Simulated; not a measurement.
The system is MgSi.

```
Si Mg
1.0
     4.44475    0.00000    0.00000
     0.00000    3.61767    0.00000
    -1.83150    0.00000    4.79113
Si Mg
2 2
Direct
  0.88188 0.75358 0.85299
  0.13554 0.25757 0.16041
  0.34768 0.25676 0.70816
  0.66596 0.74104 0.28473
```

The cell comes from a database or a generator and needn't be the stable form of this composition.

The cell isn't the ideal one: atoms moved at random, drawn with an rms of 0.05 Å.

Below is the output of the program for this cell. Logs are shortened: lines on timing, memory, paths and dates and some standing lists are left out, and cuts for length are marked.

```text
Warning: RAYON_NUM_THREADS=2 ignored (pool sized by the plan → 2); use --threads N
Engine: dft, x86_64-unknown-linux-gnu
Pseudopotentials: kind: paw
Pseudopotential: Si, paw, valence charge 4, recommended cutoff 420 eV (normal), Si.paw
Pseudopotential: Mg, paw, valence charge 10, recommended cutoff 420 eV (normal), Mg.paw
Functional definition: PBE
  parameter kappa = 0.804
  parameter beta = 0.06672455060314922
  exchange = pbe_x(kappa = kappa, mu = beta*pi^2/3)
  correlation = pbe_c(beta = beta)
Crystal: 4 atoms, lattice volume = 77.040 Å³
Basis set: ecut = 420 eV, 1501 PW (Γ), exchange–correlation on 60×50×72 points (8 copies of the dense FFT grid, shifted against one another)
Bands: 18, of which v1, the nominal top of the filled ones, is band 14 counted from 1 (13 counted from 0)
Symmetry: 1 space group operations
Space group: P1 (ITA 1), of the structure as read, at distance tolerance 4.3e-5 Å
k-points: 148 of 294 (time reversal used)
Non-local potential: Si, projectors of the file, l = 0: 2, l = 1: 2, l = 2: 2
Non-local potential: Mg, projectors of the file, l = 0: 3, l = 1: 2, l = 2: 1
PAW form: soft (Blöchl's): semilocal exchange-correlation on the pseudo side does not see the compensation charge
PAW one-centre angular grid: Si, 110 points (default); XC on 64 Gauss nodes
PAW one-centre angular grid: Mg, 110 points (default); XC on 64 Gauss nodes
Initial density: superposition of atomic densities (neutral atoms: chi_scale 0, normalization atom), corrected by the library's trained network
Initial wavefunctions: pseudopotential atomic-orbital guess
Functional: x = pbe(κ = 0.804, μ = 0.2195149727645171), c = pbe(β = 0.06672455060314922)
SCF iter   1: F=—  HF=-5119.285292 eV  |F-HF|=—  |Δ(HF+E_count)|=         —  Δρ=2.03e-3  dr2=6.02e-3  ethr=1.77e-3  ⟨swp⟩=5.7  Hψ=13808  notcnv=0
preconditioner: auto → Kerker (q_TF=auto, 2.305 Å⁻¹)  [metal: Δε(μ)=0.052 eV  Ē_g=6.941 eV  σ=0.050 eV  W_gap=0.25  n_scr=16 (ndim 8)  ℏωp=14.7 eV  f_vac=0.000  D(μ)=1.14/eV (n_scr^D=6)]
SCF iter   2: F=—  HF=-5119.284010 eV  |F-HF|=—  |Δ(HF+E_count)|=   1.28e-3  Δρ=1.29e-3  dr2=2.70e-3  ethr=2.15e-5  ⟨swp⟩=1.4  Hψ=3929  notcnv=0
SCF iter   3: F=—  HF=-5119.283299 eV  |F-HF|=—  |Δ(HF+E_count)|=   7.11e-4  Δρ=2.25e-4  dr2=5.46e-5  ethr=9.65e-6  ⟨swp⟩=2.0  Hψ=3435  notcnv=0
SCF iter   4: F=—  HF=-5119.283290 eV  |F-HF|=—  |Δ(HF+E_count)|=   9.07e-6  Δρ=9.71e-5  dr2=9.77e-6  ethr=1.95e-7  ⟨swp⟩=2.4  Hψ=4787  notcnv=0
SCF iter   5: F=—  HF=-5119.283289 eV  |F-HF|=—  |Δ(HF+E_count)|=   6.67e-7  Δρ=2.10e-5  dr2=4.83e-7  ethr=3.49e-8  ⟨swp⟩=2.3  Hψ=3478  notcnv=0
SCF iter   6: F=-5119.283289 eV  HF=-5119.283289 eV  |F-HF|=6.64e-9  |Δ(HF+E_count)|=   4.06e-9  Δρ=7.10e-6  dr2=4.32e-8  ethr=3.57e-10  ⟨swp⟩=5.4  Hψ=11023  notcnv=0
SCF 1 converged in 6 iterations: F = -5119.283289 eV  dr2 = 4.32e-8
  greatest PAW one-centre occupation: 1.000 electrons in one spin orbital (limit 2), on the Mg atom at site 2 (counted from 0), in its partial waves of l = 0
SCF converged after 6 iterations
Free energy (F): -5119.283289 eV
Harris-Foulkes:  -5119.283289 eV  (|F-HF|=6.64e-9)
Internal energy: -5119.273157 eV  (E = F + TS)
E sigma→0 (E₀):  -5119.278223 eV
Entropy (-TS):   -0.010133 eV (-2.533 meV/atom)
Fermi energy:    7.107254 eV
--- Per-component energies (eV) ---
  E_band       = -675.010032
  E_kinetic    = 231.528088
  E_local      = -3368.883742  (includes V_loc(G=0)·N_el)
  E_nonlocal   = 242.812698
  E_hartree    = 1224.754844
  E_xc         = -168.350898
  E_vxc        = -168.329502  (∫ρ·V_xc dr)
  E_paw        = -1610.511239  (= ΣΔE_a)
  E_vpaw       = -61.646460  (= ΣTr[D̂ρ^β])
  E_aug_tail   = 0.000009  (compensation charges beyond the density's cutoff)
  E_ewald      = -1670.622917
  E_smearing   = -0.010133  (= −TS)
  E_closure    = -0.000000  (closes the sum)
  Σ components = -5119.283289   (vs F -5119.283289, Δ=0.00e0)
--- Forces (eV/Å), atoms counted from 1 ---
  atom   1  Si     0.22979409     0.12618989    -0.00982607
  atom   2  Si    -0.09276968    -0.17371900    -0.40038494
  atom   3  Mg    -0.21499585    -0.03290710     0.37404568
  atom   4  Mg     0.07797277     0.08043770     0.03616922
  max |Σ_I F_I| component: 3.89e-6 eV/Å
--- Stress (GPa, compression-positive) ---
        0.418404      -0.005525      -0.736380
       -0.005525      -0.259068      -0.221767
       -0.736379      -0.221767       0.413948
  P = ⅓ Tr σ = 0.1911 GPa (1.911 kbar)
--- Band table (eV; the first three rows and the last of 148) ---
  k-point 0: bands = ["-69.1128", "-69.0914", "-35.8795", "-35.8681", "-35.8574", "-35.8544", "-35.8455", "-35.8319", "-3.9825", "1.9670", "3.1676", "4.5115", "5.7800", "5.9834", "7.7924", "8.5996", "8.8365", "11.7396"]
  k-point 1: bands = ["-69.1128", "-69.0914", "-35.8796", "-35.8681", "-35.8574", "-35.8541", "-35.8455", "-35.8322", "-3.8802", "1.0038", "4.0582", "4.5545", "5.8424", "5.9829", "7.9249", "8.7040", "9.6384", "11.0229"]
  k-point 2: bands = ["-69.1128", "-69.0914", "-35.8797", "-35.8679", "-35.8574", "-35.8537", "-35.8456", "-35.8327", "-3.6369", "-0.0400", "3.9434", "5.6410", "5.9789", "6.0458", "8.8661", "8.9980", "10.1849", "10.9157"]
  k-point 147: bands = ["-69.1128", "-69.0914", "-35.8797", "-35.8687", "-35.8583", "-35.8533", "-35.8461", "-35.8324", "-3.0992", "0.6336", "2.2878", "4.4733", "4.9494", "5.5525", "8.6903", "10.1293", "11.1582", "11.5498"]
```

**Question.** What input gives this log?

**Answer.** Single point with PBE, no spin polarisation. The files as run (others can give the same):

input.yaml
```yaml
crystal:
  lattice:
    - [4.44475, 0.0, 0.0]
    - [0.0, 3.617669, 0.0]
    - [-1.831498, 0.0, 4.791127]
  atoms:
    - { symbol: Si, position: [0.881882, 0.753581, 0.852991] }
    - { symbol: Si, position: [0.135541, 0.257574, 0.160413] }
    - { symbol: Mg, position: [0.347683, 0.256756, 0.708162] }
    - { symbol: Mg, position: [0.665964, 0.741037, 0.284734] }
hamiltonian:
  xc: pbe
  pseudopotentials: { kind: paw }
kpoints:
  mp_grid: { grid: [7, 7, 6] }
scf:
  occupations: { method: fermi_dirac, width: 0.05 }
output:
  forces: true
  stress: true
  eigenvalues: true
```

Potentials or basis: built-in PAW.
Command:
```bash
$ dft run input.yaml --threads 2 --pin off --max-ram 5120MiB --backend cpu --events-out ev --progress --plain --runs-dir out
```

Time and hardware: the PBE single point behind this (4 atoms in its input) took 6.1 s of wall time on 2 threads of AMD EPYC 7B13 (Zen 3), with a peak memory of 0.55 GiB. The host was shared, so the time is rough. The program was a development build.
